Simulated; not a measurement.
# SnAs: from the listed structure to its properties

Aim: for SnAs, relax cell and atoms and see whether it has a gap, which orbitals make up the states near it and how charge is shared.

The COD entry's cell or inner coordinates are ideal or old and differ from later refinements, so a difference from it is no clean test against experiment.

Program: an electronic-structure code. Level of theory: DFT LDA, scalar-relativistic, plane waves, PAW. These are calculated values, not measurements.

**Measured values to compare with.**

“Electronic Band Structure and Superconducting Properties of SnAs”, 2019, arxiv:1910.07426 quotes, for a bulk crystal of SnAs: lattice constant a 5.72513 ± 0.00004 Å.

How close the calculation comes is told below.

## 1. The system as given

Symmetry: Fm-3m, No. 225, cubic system. The conventional cell has a = 5.681 Å, b = 5.681 Å, c = 5.681 Å, α = 90.00°, β = 90.00°, γ = 90.00°. Around Sn (site symmetry m-3m) lie 6 As at 2.84 Å. As (site symmetry m-3m) is surrounded by 6 Sn at 2.84 Å.

As a file:

```
CELL_PARAMETERS angstrom
0.00000 2.84050 2.84050
2.84050 0.00000 2.84050
2.84050 2.84050 0.00000
ATOMIC_POSITIONS crystal
Sn 0.00000 0.00000 0.00000
As 0.50000 0.50000 0.50000
```

Source of the structure: the Crystallography Open Database.

## 2. Probe: one point at the start

Contents of input.yaml:

```yaml
crystal:
  lattice:
    - [0.0, 2.8405, 2.8405]
    - [2.8405, 0.0, 2.8405]
    - [2.8405, 2.8405, 0.0]
  atoms:
    - { symbol: Sn, position: [0.0, 0.0, 0.0] }
    - { symbol: As, position: [0.5, 0.5, 0.5] }
basis:
  ecutwfc: 420
kpoints:
  mp_grid: { grid: [6, 6, 6] }
hamiltonian:
  xc: lda
scf:
  occupations: { method: gaussian, width: 0.1 }
output:
  forces: true
  stress: true
  eigenvalues: true
```

On the command line:

```
$ dft run input.yaml --threads 1 --pin off --max-ram 2560MiB --backend cpu --events-out ev --progress --plain --runs-dir out
```

What it wrote, shortened:

```text
[...]
SCF converged after 6 iterations
Free energy (F): -10653.342449 eV
[...]
E sigma→0 (E₀):  -10653.339831 eV
Entropy (-TS):   -0.005236 eV (-2.618 meV/atom)
Fermi energy:    10.820980 eV
[...]
--- Forces (eV/Å), atoms counted from 1 ---
  atom   1  Sn     0.00000000    -0.00000000    -0.00000000
  atom   2  As     0.00000000    -0.00000000     0.00000000
[...]
--- Stress (GPa, compression-positive) ---
       -0.679362      -0.000000      -0.000000
       -0.000000      -0.679362      -0.000000
       -0.000000      -0.000000      -0.679362
  P = ⅓ Tr σ = -0.6794 GPa (-6.794 kbar)
--- Band table (eV; the first three rows and the last of 16) ---
  k-point 0: bands = ["-24.5507", "-24.5507", "-24.5434", "-24.5434", "-24.5434", "-10.3367", "-10.3367", "-10.3241", "-10.3241", "-10.3241", "-2.2714", "8.4235", "9.9935", "9.9935", "9.9935", "16.6246", "16.6246", "16.6246", "17.2295"]
[...]
```

Wall time 0.83 s (1 thread of Intel Xeon 6975P-C (Granite Rapids), shared host); peak memory 0.32 GiB.

From the probe: pressure -0.7 GPa, largest force 0.00 eV/Å, gap on this mesh none (metal). By this gap the next run takes a mesh of 12×12×12.

## 3. Full relaxation

Changes to input.yaml since step 2:

```diff
@@ -11,3 +11,3 @@
 kpoints:
-  mp_grid: { grid: [6, 6, 6] }
+  mp_grid: { grid: [12, 12, 12] }
 hamiltonian:
@@ -20 +20,10 @@
   eigenvalues: true
+  write_density: true
+  write_potential: true
+  elf: true
+  volumetric_format: npy
+relax:
+  adjacent_minimum: "off"
+  f_tol: 0.005
+  max_steps: 80
+  cell: { stress_tol: 0.05 }
```

On the command line:

```
$ dft run input.yaml --threads 1 --pin off --max-ram 2560MiB --backend cpu --events-out ev --progress --plain --runs-dir out
```

What it wrote:

```text
Warning: RAYON_NUM_THREADS=1 ignored (pool sized by the plan → 1); use --threads N
Engine: dft, x86_64-unknown-linux-gnu
Pseudopotentials: kind: paw
Pseudopotential: Sn, paw, valence charge 14, recommended cutoff 420 eV (normal), Sn.paw
Pseudopotential: As, paw, valence charge 15, recommended cutoff 420 eV (normal), As.paw
Functional definition: SPW92
  exchange = slater_x
  correlation = pw_c
Crystal: 2 atoms, lattice volume = 45.837 Å³
Basis set: ecut = 420 eV, 893 PW (Γ)
Bands: 19, of which v1, the nominal top of the filled ones, is band 15 counted from 1 (14 counted from 0)
Symmetry: 48 space group operations
Space group: Fm-3m (ITA 225), of the structure as read, at distance tolerance 3.6e-5 Å
k-points: 72 of 1728
Non-local potential: Sn, projectors of the file, l = 0: 2, l = 1: 2, l = 2: 2, l = 3: 2
Non-local potential: As, projectors of the file, l = 0: 2, l = 1: 2, l = 2: 3, l = 3: 1
PAW form: soft (Blöchl's): semilocal exchange-correlation on the pseudo side does not see the compensation charge
PAW frozen core: Sn, regenerated for the run's functional, and the local potential with it (the file was generated under x = pbe(κ = 0.804, μ = 0.2195149727645171), c = pbe(β = 0.06672455060314922))
PAW frozen core: As, regenerated for the run's functional, and the local potential with it (the file was generated under x = pbe(κ = 0.804, μ = 0.2195149727645171), c = pbe(β = 0.06672455060314922))
PAW one-centre angular grid: Sn, 590 points (default); XC on 64 Gauss nodes
PAW one-centre angular grid: As, 590 points (default); XC on 64 Gauss nodes
Initial density: superposition of atomic densities (neutral atoms: chi_scale 0, normalization atom), corrected by the library's trained network
Initial wavefunctions: pseudopotential atomic-orbital guess
Functional: x = slater, c = lda
SCF iter   1: F=—  HF=-10653.398713 eV  |F-HF|=—  |Δ(HF+E_count)|=         —  Δρ=5.90e-3  dr2=7.92e-3  ethr=1.77e-3  ⟨swp⟩=5.4  Hψ=6512  notcnv=0
preconditioner: auto → none  [insulator: Δε(μ)=0.131 eV  Ē_g=18.386 eV  σ=0.100 eV  W_gap=0.61  n_scr=14 (ndim 8)  ℏωp=23.9 eV  f_vac=0.000  D(μ)=0.39/eV (n_scr^D=0)  ε∞_Penn≈2.7]
SCF iter   2: F=—  HF=-10653.394086 eV  |F-HF|=—  |Δ(HF+E_count)|=   4.63e-3  Δρ=2.51e-3  dr2=1.32e-3  ethr=2.73e-5  ⟨swp⟩=2.3  Hψ=2937  notcnv=0
SCF iter   3: F=—  HF=-10653.393688 eV  |F-HF|=—  |Δ(HF+E_count)|=   3.99e-4  Δρ=4.00e-4  dr2=1.21e-4  ethr=4.56e-6  ⟨swp⟩=2.1  Hψ=1761  notcnv=0
SCF iter   4: F=—  HF=-10653.393633 eV  |F-HF|=—  |Δ(HF+E_count)|=   5.43e-5  Δρ=1.42e-4  dr2=5.22e-6  ethr=4.18e-7  ⟨swp⟩=2.0  Hψ=2386  notcnv=0
SCF iter   5: F=—  HF=-10653.393632 eV  |F-HF|=—  |Δ(HF+E_count)|=   8.33e-7  Δρ=3.46e-5  dr2=3.41e-7  ethr=1.80e-8  ⟨swp⟩=2.0  Hψ=2032  notcnv=0
SCF iter   6: F=-10653.393632 eV  HF=-10653.393632 eV  |F-HF|=7.80e-9  |Δ(HF+E_count)|=   9.96e-8  Δρ=7.68e-6  dr2=1.35e-8  ethr=3.45e-10  ⟨swp⟩=9.7  Hψ=9050  notcnv=0
SCF 1 converged in 6 iterations: F = -10653.393632 eV  dr2 = 1.35e-8
relax step   1: F+E_penalty+E_count = -10653.39363232 eV  Δ(F+E_penalty+E_count) = +0.000e0 eV  max|allowed force component| = 6.015e-30 eV/Å  Δτ_max = 0.0000 Å  P = -0.496 GPa  Ω = 45.837 Å³  (6 SCF iters, dr2 threshold 1.00e-7 eV, accepted)
Crystal: 2 atoms, lattice volume = 45.242 Å³
Initial density: handed on by an earlier stage of this run
Initial wavefunctions: those handed on with the density
iter 1 solved again at ethr=3.17e-7 eV; its pass at ethr=3.10e-3 eV (dr2=9.20e-5 eV) is discarded
SCF iter   1: F=—  HF=-10653.393783 eV  |F-HF|=—  |Δ(HF+E_count)|=         —  Δρ=4.09e-4  dr2=9.25e-5  ethr=3.17e-7  ⟨swp⟩=3.0  Hψ=7987  notcnv=0
preconditioner: auto → none  [insulator: Δε(μ)=0.131 eV  Ē_g=18.479 eV  σ=0.100 eV  W_gap=0.61  n_scr=14 (ndim 8)  ℏωp=24.1 eV  f_vac=0.000  D(μ)=0.38/eV (n_scr^D=0)  ε∞_Penn≈2.7]
SCF iter   2: F=—  HF=-10653.393767 eV  |F-HF|=—  |Δ(HF+E_count)|=   1.64e-5  Δρ=1.84e-4  dr2=1.33e-5  ethr=3.17e-7  ⟨swp⟩=2.0  Hψ=1633  notcnv=0
SCF iter   3: F=—  HF=-10653.393766 eV  |F-HF|=—  |Δ(HF+E_count)|=   7.58e-7  Δρ=6.93e-5  dr2=2.27e-6  ethr=4.58e-8  ⟨swp⟩=2.8  Hψ=2418  notcnv=0
SCF iter   4: F=-10653.393766 eV  HF=-10653.393766 eV  |F-HF|=6.11e-10  |Δ(HF+E_count)|=   1.71e-7  Δρ=8.25e-6  dr2=1.64e-8  ethr=6.90e-10  ⟨swp⟩=6.4  Hψ=8485  notcnv=0
SCF 2 converged in 4 iterations: F = -10653.393766 eV  dr2 = 1.64e-8
relax step   2: F+E_penalty+E_count = -10653.39376568 eV  Δ(F+E_penalty+E_count) = -1.334e-4 eV  max|allowed force component| = 4.470e-30 eV/Å  Δτ_max = 0.0000 Å  P = +0.517 GPa  Ω = 45.242 Å³  energy of the carried Pulay correction = +1.488e-4 eV  (4 SCF iters, dr2 threshold 2.00e-7 eV, rejected (line search))
Crystal: 2 atoms, lattice volume = 45.544 Å³
iter 1 solved again at ethr=8.93e-8 eV; its pass at ethr=3.10e-3 eV (dr2=2.59e-5 eV) is discarded
SCF iter   1: F=—  HF=-10653.394173 eV  |F-HF|=—  |Δ(HF+E_count)|=         —  Δρ=2.07e-4  dr2=2.47e-5  ethr=8.93e-8  ⟨swp⟩=3.0  Hψ=7698  notcnv=0
preconditioner: auto → none  [insulator: Δε(μ)=0.131 eV  Ē_g=18.448 eV  σ=0.100 eV  W_gap=0.61  n_scr=14 (ndim 8)  ℏωp=24.0 eV  f_vac=0.000  D(μ)=0.38/eV (n_scr^D=0)  ε∞_Penn≈2.7]
SCF iter   2: F=—  HF=-10653.394168 eV  |F-HF|=—  |Δ(HF+E_count)|=   5.41e-6  Δρ=9.23e-5  dr2=3.47e-6  ethr=8.51e-8  ⟨swp⟩=2.0  Hψ=1635  notcnv=0
SCF iter   3: F=—  HF=-10653.394170 eV  |F-HF|=—  |Δ(HF+E_count)|=   1.51e-6  Δρ=3.64e-5  dr2=6.06e-7  ethr=1.20e-8  ⟨swp⟩=2.8  Hψ=2410  notcnv=0
SCF iter   4: F=—  HF=-10653.394167 eV  |F-HF|=—  |Δ(HF+E_count)|=   2.36e-6  Δρ=4.05e-6  dr2=3.94e-9  ethr=2.09e-9  ⟨swp⟩=2.4  Hψ=2277  notcnv=0
SCF iter   5: F=—  HF=-10653.394167 eV  |F-HF|=—  |Δ(HF+E_count)|=  5.48e-10  Δρ=9.02e-7  dr2=1.39e-10  ethr=1.36e-11  ⟨swp⟩=2.2  Hψ=2191  notcnv=0
SCF iter   6: F=-10653.394167 eV  HF=-10653.394167 eV  |F-HF|=1.09e-11  |Δ(HF+E_count)|=  6.00e-11  Δρ=1.43e-7  dr2=7.98e-12  ethr=1.00e-12  ⟨swp⟩=6.0  Hψ=5732  notcnv=0
SCF 3 converged in 6 iterations: F = -10653.394167 eV  dr2 = 7.98e-12
relax step   3: F+E_penalty+E_count = -10653.39416718 eV  Δ(F+E_penalty+E_count) = -5.349e-4 eV  max|allowed force component| = 3.155e-30 eV/Å  Δτ_max = 0.0000 Å  P = -0.006 GPa  Ω = 45.544 Å³  energy of the carried Pulay correction = +7.306e-5 eV  (6 SCF iters, accepted)
Initial wavefunctions: pseudopotential atomic-orbital guess (no wavefunctions were taken with the density)
iter 1 solved again at ethr=2.19e-7 eV; its pass at ethr=3.10e-3 eV (dr2=6.36e-5 eV) is discarded
SCF iter   1: F=—  HF=-10653.394095 eV  |F-HF|=—  |Δ(HF+E_count)|=         —  Δρ=5.45e-6  dr2=2.44e-9  ethr=2.19e-7  ⟨swp⟩=2.5  Hψ=9584  notcnv=0
eigensolver tolerance schedule: the retry pair's looser diagonalisation over-reported the residual by 26083.64 of it (diagonalisation noise at an unbounded share of the residual, at the tolerance the schedule requests for it); recorded, not acted on — ethr = c·dr2/N_el stays at c = 1.0e-1
preconditioner: auto → none  [insulator: Δε(μ)=0.132 eV  Ē_g=18.447 eV  σ=0.100 eV  W_gap=0.61  n_scr=14 (ndim 8)  ℏωp=24.0 eV  f_vac=0.000  D(μ)=0.38/eV (n_scr^D=0)  ε∞_Penn≈2.7]
SCF iter   2: F=—  HF=-10653.394096 eV  |F-HF|=—  |Δ(HF+E_count)|=   8.54e-7  Δρ=2.92e-6  dr2=9.72e-10  ethr=8.41e-12  ⟨swp⟩=3.0  Hψ=2786  notcnv=0
SCF iter   3: F=—  HF=-10653.394096 eV  |F-HF|=—  |Δ(HF+E_count)|=  2.29e-10  Δρ=8.07e-7  dr2=9.08e-11  ethr=3.35e-12  ⟨swp⟩=2.1  Hψ=1726  notcnv=0
SCF iter   4: F=-10653.394096 eV  HF=-10653.394096 eV  |F-HF|=1.82e-11  |Δ(HF+E_count)|=  2.18e-11  Δρ=1.61e-7  dr2=1.72e-11  ethr=1.00e-12  ⟨swp⟩=6.3  Hψ=6208  notcnv=0
SCF 4 converged in 4 iterations: F = -10653.394096 eV  dr2 = 1.72e-11
relax step   4: F+E_penalty+E_count = -10653.39409556 eV  Δ(F+E_penalty+E_count) = +7.163e-5 eV  max|allowed force component| = 4.602e-30 eV/Å  Δτ_max = 0.0000 Å  P = -0.006 GPa  Ω = 45.544 Å³  stress off target by 6.33e-3 GPa  SCF on the basis re-selected at this cell (its energy is not comparable with the rows above)  (4 SCF iters)
basis re-selected at this cell: Δ(F+E_penalty+E_count) = +7.163e-5 eV, ΔP = +0.000 GPa vs the last step (what re-selecting the basis moved, of the pressure what is left beyond the Pulay correction that the steps carried, after the strain that the cell walked since its last selection, with what the two solves' SCF thresholds leave and, on support functions, any second-order correction that the steps lacked; it is no measure of the basis error at this ecutwfc). This SCF's stress stands 6.33e-3 GPa from its target on what of the cell is left free (relax.cell.stress_tol is 5.00e-2 GPa) and its largest allowed force component is 4.60e-30 eV/Å (relax.f_tol is 5.00e-3 eV/Å): within both
SCF converged after 4 iterations
Free energy (F): -10653.394096 eV
Harris-Foulkes:  -10653.394096 eV  (|F-HF|=1.82e-11)
Internal energy: -10653.392187 eV  (E = F + TS)
E sigma→0 (E₀):  -10653.393141 eV
Entropy (-TS):   -0.001908 eV (-0.954 meV/atom)
Fermi energy:    11.257942 eV
--- Per-component energies (eV) ---
  E_band       = -295.206742
  E_kinetic    = 292.723326
  E_local      = -2443.020276  (includes V_loc(G=0)·N_el)
  E_nonlocal   = -693.274415
  E_hartree    = 1427.882809
  E_xc         = -458.986787
  E_vxc        = -179.477521  (∫ρ·V_xc dr)
  E_paw        = -5748.416145  (= ΣΔE_a)
  E_vpaw       = -127.923528  (= ΣTr[D̂ρ^β])
  E_aug_tail   = 0.000007  (compensation charges beyond the density's cutoff)
  E_ewald      = -3032.800835
  E_core_change = 2.500128  (= ΣΔE_core)
  E_smearing   = -0.001908  (= −TS)
  E_closure    = -0.000000  (closes the sum)
  Σ components = -10653.394096   (vs F -10653.394096, Δ=0.00e0)
--- Forces (eV/Å), atoms counted from 1 ---
  atom   1  Sn     0.00000000    -0.00000000    -0.00000000
  atom   2  As     0.00000000    -0.00000000     0.00000000
  max |Σ_I F_I| component: 1.08e-29 eV/Å
--- Stress (GPa, compression-positive) ---
       -0.006329      -0.000000      -0.000000
       -0.000000      -0.006329      -0.000000
       -0.000000      -0.000000      -0.006329
  P = ⅓ Tr σ = -0.0063 GPa (-0.063 kbar)
--- Band table (eV; the first three rows and the last of 72) ---
  k-point 0: bands = ["-24.4188", "-24.4188", "-24.4112", "-24.4112", "-24.4112", "-10.2521", "-10.2521", "-10.2391", "-10.2391", "-10.2391", "-2.2123", "8.5777", "10.0962", "10.0962", "10.0962", "16.7564", "16.7564", "16.7564", "17.3337"]
  k-point 1: bands = ["-24.4187", "-24.4187", "-24.4111", "-24.4111", "-24.4111", "-10.2530", "-10.2530", "-10.2389", "-10.2378", "-10.2378", "-2.1266", "7.8160", "10.1059", "10.1059", "10.6910", "16.2008", "16.2098", "16.2098", "17.3356"]
  k-point 2: bands = ["-24.4186", "-24.4186", "-24.4110", "-24.4109", "-24.4109", "-10.2560", "-10.2560", "-10.2383", "-10.2336", "-10.2336", "-1.8723", "6.5418", "10.1436", "10.1436", "11.4415", "15.2180", "15.2180", "15.3822", "17.3744"]
  k-point 71: bands = ["-24.4189", "-24.4179", "-24.4105", "-24.4105", "-24.4094", "-10.2930", "-10.2526", "-10.2289", "-10.2289", "-10.2023", "0.7529", "3.9945", "6.2551", "6.2551", "12.1664", "13.4036", "17.2667", "17.2667", "20.2142"]
--- Relaxed structure (3 steps of the walk, 2 accepted, 1 SCFs on fresh bases) ---
  F+E_penalty+E_count = -10653.39409556 eV   max|allowed force component| = 4.602e-30 eV/Å   (the final SCF, on the basis selected at the relaxed cell)
  cell:  # Å, volume = 45.5439 Å³
    - [-7.770442350165775e-34, 2.8344365182951257, 2.8344365182951257]
    - [2.8344365182951257, -2.5476860164477946e-34, 2.8344365182951257]
    - [2.8344365182951257, 2.8344365182951257, -3.184607520559744e-34]
  atoms:
    - { symbol: Sn, position: [-6.744720099257474e-48, 5.941777230298251e-48, 4.9782457875471835e-48] }
    - { symbol: As, position: [0.5, 0.5, 0.5] }
```

Run time: 7.8 s. Hardware: 1 thread of Intel Xeon 6975P-C (Granite Rapids), shared host; peak memory 0.4 GiB.

The steps of the relaxation:

```csv
step,E - E(step 1) (eV/cell),largest force component (eV/Å),pressure (GPa),volume (Å³)
1,0.0000,0.0000,-0.50,45.84
2,-0.0001,0.0000,0.52,45.24
3,-0.0005,0.0000,-0.01,45.54
4,-0.0005,0.0000,-0.01,45.54
```

Step 1 is the start. Step 4 repeats the geometry before it on a plane-wave basis chosen anew for that cell, so its energy need not be comparable with the rows above. Step 2 was tried and not accepted.

Lengths and angles in the start's conventional setting:

|  | before | after | change |
| --- | --- | --- | --- |
| a (Å) | 5.681 | 5.669 | -0.2 % |
| b (Å) | 5.681 | 5.669 | -0.2 % |
| c (Å) | 5.681 | 5.669 | -0.2 % |
| volume (Å³/atom) | 22.92 | 22.77 | -0.6 % |
| shortest distance (Å) | 2.841 | 2.834 | -0.2 % |
| space group (0.01 Å) | Fm-3m | Fm-3m | same |

Forces and stress were held to the start's 48 operations: a distortion of lower symmetry was not tested.

The maps below are laid out on this run's own conventional cell (a, b, c = 5.669, 5.669, 5.669 Å).

Density in a lattice plane of the grid's cell (edges 5.67 and 5.67 Å, at 0.000 of the third edge), which holds Sn and As.

Ten even steps from '0' (0.09 e/Å³) to '9' (29.66 e/Å³):
```
321000000014641000000012
110000000000100000000001
000000000000000000000000
000000000000000000000000
000000000000000000000000
000000000000000000000000
000000000000000000000000
100000000001110000000000
641000000012321000000014
972000000024542000000027
641000000012321000000014
100000000001110000000000
000000000000000000000000
000000000000000000000000
000000000000000000000000
000000000000000000000000
000000000000000000000000
110000000000100000000001
321000000014641000000012
542000000027972000000024
```
Columns run along the first of these edges and rows up along the second, over one cell in 24 and 20 even steps from the bottom left corner. Atoms in the plane (fractional): Sn at (0.00, 0.00), Sn at (0.50, 0.50), As at (0.00, 0.50), As at (0.50, 1.00).

ELF in the same plane.

Values, 12 rows by 12 columns:
```
0.07 0.21 0.32 0.45 0.64 0.57 0.37 0.57 0.64 0.45 0.32 0.21
0.32 0.32 0.30 0.24 0.49 0.64 0.68 0.64 0.49 0.24 0.30 0.32
0.52 0.45 0.24 0.12 0.24 0.45 0.52 0.45 0.24 0.12 0.24 0.45
0.68 0.64 0.49 0.24 0.30 0.32 0.32 0.32 0.30 0.24 0.49 0.64
0.37 0.57 0.64 0.45 0.32 0.21 0.07 0.21 0.32 0.45 0.64 0.57
0.32 0.37 0.68 0.52 0.32 0.07 0.00 0.07 0.32 0.52 0.68 0.37
0.37 0.57 0.64 0.45 0.32 0.21 0.07 0.21 0.32 0.45 0.64 0.57
0.68 0.64 0.49 0.24 0.30 0.32 0.32 0.32 0.30 0.24 0.49 0.64
0.52 0.45 0.24 0.12 0.24 0.45 0.52 0.45 0.24 0.12 0.24 0.45
0.32 0.32 0.30 0.24 0.49 0.64 0.68 0.64 0.49 0.24 0.30 0.32
0.07 0.21 0.32 0.45 0.64 0.57 0.37 0.57 0.64 0.45 0.32 0.21
0.00 0.07 0.32 0.52 0.68 0.37 0.32 0.37 0.68 0.52 0.32 0.07
```
Columns run along the first of these edges and rows up along the second, over one cell in 12 and 12 even steps from the bottom left corner. Atoms in the plane (fractional): Sn at (0.00, 0.00), Sn at (0.50, 0.50), As at (0.00, 0.50), As at (0.50, 1.00).

Both are smooth fields of the valence electrons: close to the nuclei they are not physical.

Outside the cores ELF peaks at 0.68 in the shell around As, 0.9 Å from As.

(Part 1 of 2 ends here.)
